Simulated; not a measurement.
# SiO2: S on a O site

What does S on a O site do to the electrons of SiO2? The defect is relaxed in a supercell and its densities are compared with the perfect crystal's.

Program: an electronic-structure code. Level of theory: DFT PBE, scalar-relativistic, plane waves, PAW. These are calculated values, not measurements.

### 1 Starting point

It takes space group P4_12_12 (No. 92, tetragonal). Conventional cell: a = 4.982 Å, b = 4.982 Å, c = 6.963 Å, α = 90.00°, β = 90.00°, γ = 90.00°. Si (site symmetry 2) has 4 O at 1.60 to 1.61 Å as nearest neighbours. O (site symmetry 1) is surrounded by 2 Si at 1.60 to 1.61 Å.

Coordinates:

```cif
data_structure
_symmetry_space_group_name_H-M 'P4_12_12'
_symmetry_Int_Tables_number 92
_cell_length_a 4.9820
_cell_length_b 4.9820
_cell_length_c 6.9630
_cell_angle_alpha 90.000
_cell_angle_beta 90.000
_cell_angle_gamma 90.000
_cell_volume 172.82
loop_
_atom_site_label
_atom_site_type_symbol
_atom_site_symmetry_multiplicity
_atom_site_Wyckoff_symbol
_atom_site_fract_x
_atom_site_fract_y
_atom_site_fract_z
_atom_site_occupancy
Si1 Si 4 a 0.29897 0.29897 0.50000 1
O1 O 8 b 0.23989 0.10347 0.67813 1
```

The runs take a perfect supercell of 48 atoms; the defect goes to fractional position (0.141, 0.209, 0.172).

### 2 The perfect supercell

input.yaml reads:

```yaml
crystal:
  lattice:
    - [-4.982, 4.982, 6.963]
    - [4.982, -4.982, 6.963]
    - [4.982, 4.982, -6.963]
  atoms:
    - { symbol: Si, position: [0.149485, 0.149485, 0.29897] }
    - { symbol: Si, position: [0.649485, 0.649485, 0.29897] }
    - { symbol: Si, position: [0.649485, 0.149485, 0.79897] }
    - { symbol: Si, position: [0.149485, 0.649485, 0.79897] }
    - { symbol: Si, position: [0.024485, 0.225515, 0.0] }
    - { symbol: Si, position: [0.524485, 0.725515, 0.0] }
    - { symbol: Si, position: [0.524485, 0.225515, 0.5] }
    - { symbol: Si, position: [0.024485, 0.725515, 0.5] }
    - { symbol: Si, position: [0.600515, 0.100515, 0.20103] }
    - { symbol: Si, position: [0.100515, 0.600515, 0.20103] }
    - { symbol: Si, position: [0.100515, 0.100515, 0.70103] }
    - { symbol: Si, position: [0.600515, 0.600515, 0.70103] }
    - { symbol: Si, position: [0.475515, 0.274485, 0.0] }
    - { symbol: Si, position: [0.975515, 0.774485, 0.0] }
    - { symbol: Si, position: [0.975515, 0.274485, 0.5] }
    - { symbol: Si, position: [0.475515, 0.774485, 0.5] }
    - { symbol: O, position: [0.1408, 0.20901, 0.17168] }
    - { symbol: O, position: [0.6408, 0.70901, 0.17168] }
    - { symbol: O, position: [0.6408, 0.20901, 0.67168] }
    - { symbol: O, position: [0.1408, 0.70901, 0.67168] }
    - { symbol: O, position: [0.08401, 0.41233, 0.06821] }
    - { symbol: O, position: [0.58401, 0.91233, 0.06821] }
    - { symbol: O, position: [0.58401, 0.41233, 0.56821] }
    - { symbol: O, position: [0.08401, 0.91233, 0.56821] }
    - { symbol: O, position: [0.78733, 0.21912, 0.32832] }
    - { symbol: O, position: [0.28733, 0.71912, 0.32832] }
    - { symbol: O, position: [0.28733, 0.21912, 0.82832] }
    - { symbol: O, position: [0.78733, 0.71912, 0.82832] }
    - { symbol: O, position: [0.09412, 0.2658, 0.43179] }
    - { symbol: O, position: [0.59412, 0.7658, 0.43179] }
    - { symbol: O, position: [0.59412, 0.2658, 0.93179] }
    - { symbol: O, position: [0.09412, 0.7658, 0.93179] }
    - { symbol: O, position: [0.4842, 0.15588, 0.06821] }
    - { symbol: O, position: [0.9842, 0.65588, 0.06821] }
    - { symbol: O, position: [0.9842, 0.15588, 0.56821] }
    - { symbol: O, position: [0.4842, 0.65588, 0.56821] }
    - { symbol: O, position: [0.54099, 0.1092, 0.32832] }
    - { symbol: O, position: [0.04099, 0.6092, 0.32832] }
    - { symbol: O, position: [0.04099, 0.1092, 0.82832] }
    - { symbol: O, position: [0.54099, 0.6092, 0.82832] }
    - { symbol: O, position: [0.33767, 0.16599, 0.43179] }
    - { symbol: O, position: [0.83767, 0.66599, 0.43179] }
    - { symbol: O, position: [0.83767, 0.16599, 0.93179] }
    - { symbol: O, position: [0.33767, 0.66599, 0.93179] }
    - { symbol: O, position: [0.53088, 0.46267, 0.17168] }
    - { symbol: O, position: [0.03088, 0.96267, 0.17168] }
    - { symbol: O, position: [0.03088, 0.46267, 0.67168] }
    - { symbol: O, position: [0.53088, 0.96267, 0.67168] }
basis:
  ecutwfc: 420
  fft_grid_basis: typed
kpoints:
  mp_grid: { grid: [2, 2, 2] }
hamiltonian:
  xc: pbe
  pseudopotentials: { kind: paw }
scf:
  occupations: { method: gaussian, width: 0.05 }
output:
  forces: true
  stress: false
  eigenvalues: true
  bader: false
  write_density: true
  volumetric_format: npy
```

Started as:

```bash
dft run input.yaml --threads 4 --pin off --max-ram 10240MiB --backend cpu --events-out ev --progress --plain --runs-dir out
```

The log of the run (excerpt; [...] marks lines left out):

```text
Warning: RAYON_NUM_THREADS=4 ignored (pool sized by the plan → 4); use --threads N
[...]
Pseudopotentials: kind: paw
Pseudopotential: Si, paw, valence charge 4, recommended cutoff 420 eV (normal), Si.paw
Pseudopotential: O, paw, valence charge 6, recommended cutoff 420 eV (normal), O.paw
Functional definition: PBE
[...]
Crystal: 48 atoms, lattice volume = 691.296 Å³
Basis set: ecut = 420 eV, 13539 PW (Γ), exchange–correlation on 144×144×144 points (8 copies of the dense FFT grid, shifted against one another)
Bands: 176, of which v1, the nominal top of the filled ones, is band 128 counted from 1 (127 counted from 0)
Symmetry: 32 space group operations
Space group: P41212 (ITA 92), of the structure as read, at distance tolerance 8.8e-5 Å
[...]
SCF iter   6: F=-28384.996529 eV  HF=-28384.996529 eV  |F-HF|=2.26e-8  |Δ(HF+E_count)|=   1.96e-6  Δρ=1.54e-6  dr2=1.29e-8  ethr=3.91e-11  ⟨swp⟩=9.8  Hψ=2735  notcnv=0
[...]
SCF converged after 6 iterations
Free energy (F): -28384.996529 eV
[...]
E sigma→0 (E₀):  -28384.996529 eV
Fermi energy:    4.228281 eV
[...]
--- Forces (eV/Å), atoms counted from 1 ---
  atom   1  Si     0.09944008     0.09944008    -0.00000000
  atom   2  Si     0.09944008     0.09944008    -0.00000000
  atom   3  Si     0.09944008     0.09944008    -0.00000000
  atom   4  Si     0.09944008     0.09944008    -0.00000000
  atom   5  Si    -0.09944008     0.09944008     0.00000000
  atom   6  Si    -0.09944008     0.09944008     0.00000000
  atom   7  Si    -0.09944008     0.09944008     0.00000000
  atom   8  Si    -0.09944008     0.09944008     0.00000000
[...]
--- Band table (eV) ---
[...]
```

Run time: 2.8 s. Hardware: 4 threads of AMD EPYC 9R45 (Zen 5), shared host; peak memory 2.5 GiB.

### 3 Relaxing the defect cell

Atoms within 3.2 Å of the site are nudged at random by about 0.03 Å and given small starting moments, so that symmetry and spin can break.

input.yaml: that of step 2 with these lines changed.

```diff
@@ -6,3 +6,3 @@
   atoms:
-    - { symbol: Si, position: [0.149485, 0.149485, 0.29897] }
+    - { symbol: Si, position: [0.1460076841, 0.1407086993, 0.2939118236], spin: 0.5 }
     - { symbol: Si, position: [0.649485, 0.649485, 0.29897] }
@@ -10,3 +10,3 @@
     - { symbol: Si, position: [0.149485, 0.649485, 0.79897] }
-    - { symbol: Si, position: [0.024485, 0.225515, 0.0] }
+    - { symbol: Si, position: [0.0249918709, 0.2208519475, -0.002253749], spin: 0.5 }
     - { symbol: Si, position: [0.524485, 0.725515, 0.0] }
@@ -22,3 +22,3 @@
     - { symbol: Si, position: [0.475515, 0.774485, 0.5] }
-    - { symbol: O, position: [0.1408, 0.20901, 0.17168] }
+    - { symbol: S, position: [0.1395579493, 0.2071265912, 0.1642300447], spin: 0.5 }
     - { symbol: O, position: [0.6408, 0.70901, 0.17168] }
@@ -26,3 +26,3 @@
     - { symbol: O, position: [0.1408, 0.70901, 0.67168] }
-    - { symbol: O, position: [0.08401, 0.41233, 0.06821] }
+    - { symbol: O, position: [0.078679465, 0.4091501954, 0.0646471912], spin: 0.5 }
     - { symbol: O, position: [0.58401, 0.91233, 0.06821] }
@@ -34,3 +34,3 @@
     - { symbol: O, position: [0.78733, 0.71912, 0.82832] }
-    - { symbol: O, position: [0.09412, 0.2658, 0.43179] }
+    - { symbol: O, position: [0.0969195359, 0.2598090197, 0.4289891963], spin: 0.5 }
     - { symbol: O, position: [0.59412, 0.7658, 0.43179] }
@@ -44,12 +44,14 @@
     - { symbol: O, position: [0.04099, 0.6092, 0.32832] }
-    - { symbol: O, position: [0.04099, 0.1092, 0.82832] }
+    - { symbol: O, position: [0.0426813997, 0.1076963395, 0.8290755459], spin: 0.5 }
     - { symbol: O, position: [0.54099, 0.6092, 0.82832] }
-    - { symbol: O, position: [0.33767, 0.16599, 0.43179] }
+    - { symbol: O, position: [0.3358947432, 0.1627029742, 0.4348547662], spin: 0.5 }
     - { symbol: O, position: [0.83767, 0.66599, 0.43179] }
-    - { symbol: O, position: [0.83767, 0.16599, 0.93179] }
+    - { symbol: O, position: [0.84532169, 0.169662627, 0.9358389896], spin: 0.5 }
     - { symbol: O, position: [0.33767, 0.66599, 0.93179] }
     - { symbol: O, position: [0.53088, 0.46267, 0.17168] }
-    - { symbol: O, position: [0.03088, 0.96267, 0.17168] }
+    - { symbol: O, position: [0.0349250991, 0.9619366066, 0.1720128307], spin: 0.5 }
     - { symbol: O, position: [0.03088, 0.46267, 0.67168] }
     - { symbol: O, position: [0.53088, 0.96267, 0.67168] }
+magnetization:
+  spin_polarized: true
 basis:
@@ -67,5 +69,10 @@
   stress: false
-  eigenvalues: true
+  eigenvalues: false
   bader: false
-  write_density: true
+  write_density: false
   volumetric_format: npy
+  populations: true
+relax:
+  adjacent_minimum: "off"
+  max_steps: 25
+  f_tol: 0.05
```

Started as:

```bash
dft run input.yaml --threads 4 --pin off --max-ram 10240MiB --backend cpu --events-out ev --progress --plain --runs-dir out
```

The log of the run:

```text
settings of this run that can trade accuracy for cost: output.eigenvalues: false. Do not mix this run's numbers with those of runs without the same settings; the input reference describes each key
Warning: RAYON_NUM_THREADS=4 ignored (pool sized by the plan → 4); use --threads N
Engine: dft, x86_64-unknown-linux-gnu
[... 2 set-up lines as earlier in the session ...]
Pseudopotential: S, paw, valence charge 6, recommended cutoff 420 eV (normal), S.paw
[... 2 set-up lines as earlier in the session ...]
  parameter kappa = 0.804
  parameter beta = 0.06672455060314922
  exchange = pbe_x(kappa = kappa, mu = beta*pi^2/3)
  correlation = pbe_c(beta = beta)
Crystal: 48 atoms, lattice volume = 691.296 Å³
Basis set: ecut = 420 eV, 13539 PW (Γ), exchange–correlation on 144×144×144 points (8 copies of the dense FFT grid, shifted against one another)
Bands: 179, of which v1, the nominal top of the filled ones, is band 128 counted from 1 (127 counted from 0)
Symmetry: 1 space group operations
Space group: P1 (ITA 1), of the structure as read, at distance tolerance 8.8e-5 Å
Magnetic group: BNS 1.1 (UNI 1), of the structure as read, at distance tolerance 8.8e-5 Å
k-points: 8
Non-local potential: Si, projectors of the file, l = 0: 2, l = 1: 2, l = 2: 2
Non-local potential: S, projectors of the file, l = 0: 2, l = 1: 2, l = 2: 2
Non-local potential: O, projectors of the file, l = 0: 2, l = 1: 2, l = 2: 1
PAW form: soft (Blöchl's): semilocal exchange-correlation on the pseudo side does not see the compensation charge
PAW one-centre angular grid: Si, 110 points (default); XC on 64 Gauss nodes
PAW one-centre angular grid: S, 110 points (default); XC on 64 Gauss nodes
PAW one-centre angular grid: O, 110 points (default); XC on 64 Gauss nodes
Initial density: superposition of atomic densities (chi_scale 0.1, normalization cell, long waves kept (reshape's long-wave potential 0.21 eV rms))
Starting moments: Σ|m| = 4.5 μB on 9 of 48 sites
Initial wavefunctions: pseudopotential atomic-orbital guess
Functional: x = pbe(κ = 0.804, μ = 0.2195149727645171), c = pbe(β = 0.06672455060314922)
SCF iter   1: F=—  HF=-28737.697857 eV  |F-HF|=—  |Δ(HF+E_count)|=         —  Δρ=6.91e-2 (↑5.83e-2 ↓6.91e-2)  dr2=9.89e1  dr2_m=1.40e0  M=0.000 μB ∫|m|=0.418 μB  β_m=0.30  ethr=3.10e-3  ⟨swp⟩=8.7  Hψ=15230  notcnv=0  defer=180
preconditioner: auto → Resta (q_TF=auto, 2.312 Å⁻¹)  ε∞=2.6  [insulator: Δε(μ)=6.729 eV  Ē_g=18.014 eV  σ=0.050 eV  W_gap=1.00  n_scr=136 (ndim 8)  ℏωp=22.6 eV  f_vac=0.109  D(μ)=0.00/eV (n_scr^D=0)  ε∞_Penn≈2.6]
spin=Collinear: Resta preconditioning applied to the charge; magnetization (m = ρ↑ − ρ↓) channel mixes plain (no charge-response kernel on spin).
SCF iter   2: F=—  HF=-28713.334478 eV  |F-HF|=—  |Δ(HF+E_count)|=    2.44e1  Δρ=3.32e-2 (↑2.70e-2 ↓3.32e-2)  dr2=2.19e1  dr2_m=7.13e-1  M=0.000 μB ∫|m|=0.333 μB  β_m=0.30  ethr=3.10e-3  ⟨swp⟩=3.0  Hψ=5539  notcnv=0  defer=718
SCF iter   3: F=—  HF=-28708.263915 eV  |F-HF|=—  |Δ(HF+E_count)|=    5.07e0  Δρ=1.69e-2 (↑1.69e-2 ↓1.65e-2)  dr2=3.03e0  dr2_m=3.69e-1  M=0.000 μB ∫|m|=0.275 μB  β_m=0.30  ethr=3.10e-3  ⟨swp⟩=3.1  Hψ=4388  notcnv=0  defer=718
SCF iter   4: F=—  HF=-28708.135608 eV  |F-HF|=—  |Δ(HF+E_count)|=   1.28e-1  Δρ=6.12e-3 (↑6.12e-3 ↓5.70e-3)  dr2=1.38e-1  dr2_m=1.92e-1  M=0.000 μB ∫|m|=0.211 μB  β_m=0.30  ethr=1.19e-3  ⟨swp⟩=3.2  Hψ=5028  notcnv=0  defer=718
SCF iter   5: F=—  HF=-28708.203490 eV  |F-HF|=—  |Δ(HF+E_count)|=   6.79e-2  Δρ=4.41e-3 (↑4.41e-3 ↓4.11e-3)  dr2=6.29e-2  dr2_m=1.02e-1  M=0.000 μB ∫|m|=0.165 μB  β_m=0.30  ethr=5.40e-5  ⟨swp⟩=2.0  Hψ=2269  notcnv=0  defer=718
SCF iter   6: F=—  HF=-28708.252847 eV  |F-HF|=—  |Δ(HF+E_count)|=   4.94e-2  Δρ=3.00e-3 (↑3.00e-3 ↓2.95e-3)  dr2=5.16e-3  dr2_m=5.47e-2  M=0.000 μB ∫|m|=0.126 μB  β_m=0.30  ethr=2.46e-5  ⟨swp⟩=3.0  Hψ=3840  notcnv=0  defer=718
[... 115 lines left out ...]
    - { symbol: O, position: [0.6252112183790465, 0.1829776636414147, 0.6520697363541936] }
    - { symbol: O, position: [0.1569005921040692, 0.6998151298913513, 0.6881183926392994] }
    - { symbol: O, position: [0.009505927651579094, 0.4420475619251566, 0.015569788422948594] }
    - { symbol: O, position: [0.5973272464423174, 0.8983808937607756, 0.07470881391587869] }
    - { symbol: O, position: [0.5822121560003005, 0.3981449374782973, 0.5617571286777779] }
    - { symbol: O, position: [0.09682800629460855, 0.9175415779386321, 0.6067202437513439] }
    - { symbol: O, position: [0.7828246615471246, 0.21673792734577907, 0.3290573290730144] }
    - { symbol: O, position: [0.28392433380764115, 0.7017612294307578, 0.32992352925898394] }
    - { symbol: O, position: [0.2823609270041406, 0.23347990679842104, 0.8483965218355836] }
    - { symbol: O, position: [0.7930574533729791, 0.6999268399999448, 0.8176002053391058] }
    - { symbol: O, position: [0.07879951066573367, 0.2877815682252863, 0.3922231862089616] }
    - { symbol: O, position: [0.5953054171168046, 0.7583302062167805, 0.44933244793930216] }
    - { symbol: O, position: [0.5841600140482459, 0.2678073301418737, 0.9255394810376393] }
    - { symbol: O, position: [0.10912543972548115, 0.7459417256511548, 0.9490023422956275] }
    - { symbol: O, position: [0.48021932358215275, 0.12883504847223676, 0.0452345077647498] }
    - { symbol: O, position: [1.0022918386834865, 0.7423187713512618, 0.14867133610556807] }
    - { symbol: O, position: [1.016752924092496, 0.12182087630110816, 0.5078101361561713] }
    - { symbol: O, position: [0.47996953360405264, 0.6505714415165792, 0.5887510721541418] }
    - { symbol: O, position: [0.5256196936106046, 0.09032910587597084, 0.3104669325825632] }
    - { symbol: O, position: [0.034401977276614884, 0.6128867670337709, 0.33897339423884754] }
    - { symbol: O, position: [-0.022003561476424516, 0.14323948349125143, 0.7593755802433216] }
    - { symbol: O, position: [0.5662608440432954, 0.5921506063234074, 0.8506588832715722] }
    - { symbol: O, position: [0.3229266153884977, 0.15923359247416902, 0.4229329950003433] }
    - { symbol: O, position: [0.8484266845326937, 0.6675259263369946, 0.46957063693771434] }
    - { symbol: O, position: [0.834892406690238, 0.1692495532870794, 0.9331001924272604] }
    - { symbol: O, position: [0.35222610410314764, 0.6476598654753194, 0.9439131786797066] }
    - { symbol: O, position: [0.5433254102293958, 0.4527120889334178, 0.194498590034789] }
    - { symbol: O, position: [0.012384581993657662, 0.9877393833252359, 0.11411491031619198] }
    - { symbol: O, position: [0.042913001263573725, 0.4421047672528917, 0.6736641036347245] }
    - { symbol: O, position: [0.5227532128730825, 0.9545651093308553, 0.6832163452787593] }
--- Löwdin populations: 48 sites ---
  site symbol       q [e]    m [muB]
     0     Si      2.4377     0.0000
     1     Si      2.1982    -0.0000
     2     Si      2.2033    -0.0000
     3     Si      2.1971    -0.0000
     4     Si      2.4394    -0.0000
     5     Si      2.1987    -0.0000
     6     Si      2.2108    -0.0000
     7     Si      2.1982     0.0000
     8     Si      2.1983     0.0000
     9     Si      2.2075     0.0000
    10     Si      2.2019    -0.0000
    11     Si      2.2018     0.0000
    12     Si      2.2071    -0.0000
    13     Si      2.1965     0.0000
    14     Si      2.2044     0.0000
    15     Si      2.1984     0.0000
    16      S      6.3165     0.0000
    17      O      6.7905     0.0000
    18      O      6.7920    -0.0000
    19      O      6.7897    -0.0000
    20      O      6.7827    -0.0000
    21      O      6.7906    -0.0000
    22      O      6.7915     0.0000
    23      O      6.7926    -0.0000
    24      O      6.7904    -0.0000
    25      O      6.7918    -0.0000
    26      O      6.7930     0.0000
    27      O      6.7908    -0.0000
    28      O      6.7807     0.0000
    29      O      6.7921     0.0000
    30      O      6.7892     0.0000
    31      O      6.7934    -0.0000
    32      O      6.7875    -0.0000
    33      O      6.7885    -0.0000
    34      O      6.7896     0.0000
    35      O      6.7885    -0.0000
    36      O      6.7911     0.0000
    37      O      6.7887    -0.0000
    38      O      6.7827     0.0000
    39      O      6.7902     0.0000
    40      O      6.7841     0.0000
    41      O      6.7911     0.0000
    42      O      6.7762    -0.0000
    43      O      6.7916     0.0000
    44      O      6.7908    -0.0000
    45      O      6.7824    -0.0000
    46      O      6.7879    -0.0000
    47      O      6.7893     0.0000
  spilling = 0.013801 (of n_electrons = 256.000000)
settings of this run that can trade accuracy for cost: output.eigenvalues: false. Do not mix this run's numbers with those of runs without the same settings; the input reference describes each key
```

Wall time 2 min (4 threads of AMD EPYC 9R45 (Zen 5), shared host); peak memory 3.6 GiB.

| step | energy from step 1 (eV) | largest force component (eV/Å) |
| --- | --- | --- |
| 1 | 0.000 | 28.399 |
| 2 | -7.549 | 6.174 |
| 3 | -9.143 | 2.618 |
| 4 | -9.819 | 1.420 |
| 5 | -10.234 | 0.435 |
| 6 | -10.347 | 0.091 |
| 7 | -10.390 | 0.173 |
| 8 | -10.398 | 0.356 |
| 9 | -10.436 | 0.171 |
| 10 | -10.440 | 0.300 |
| 11 | -10.450 | 0.065 |
| 12 | -10.451 | 0.035 |

(Part 1 of 4 ends here.)
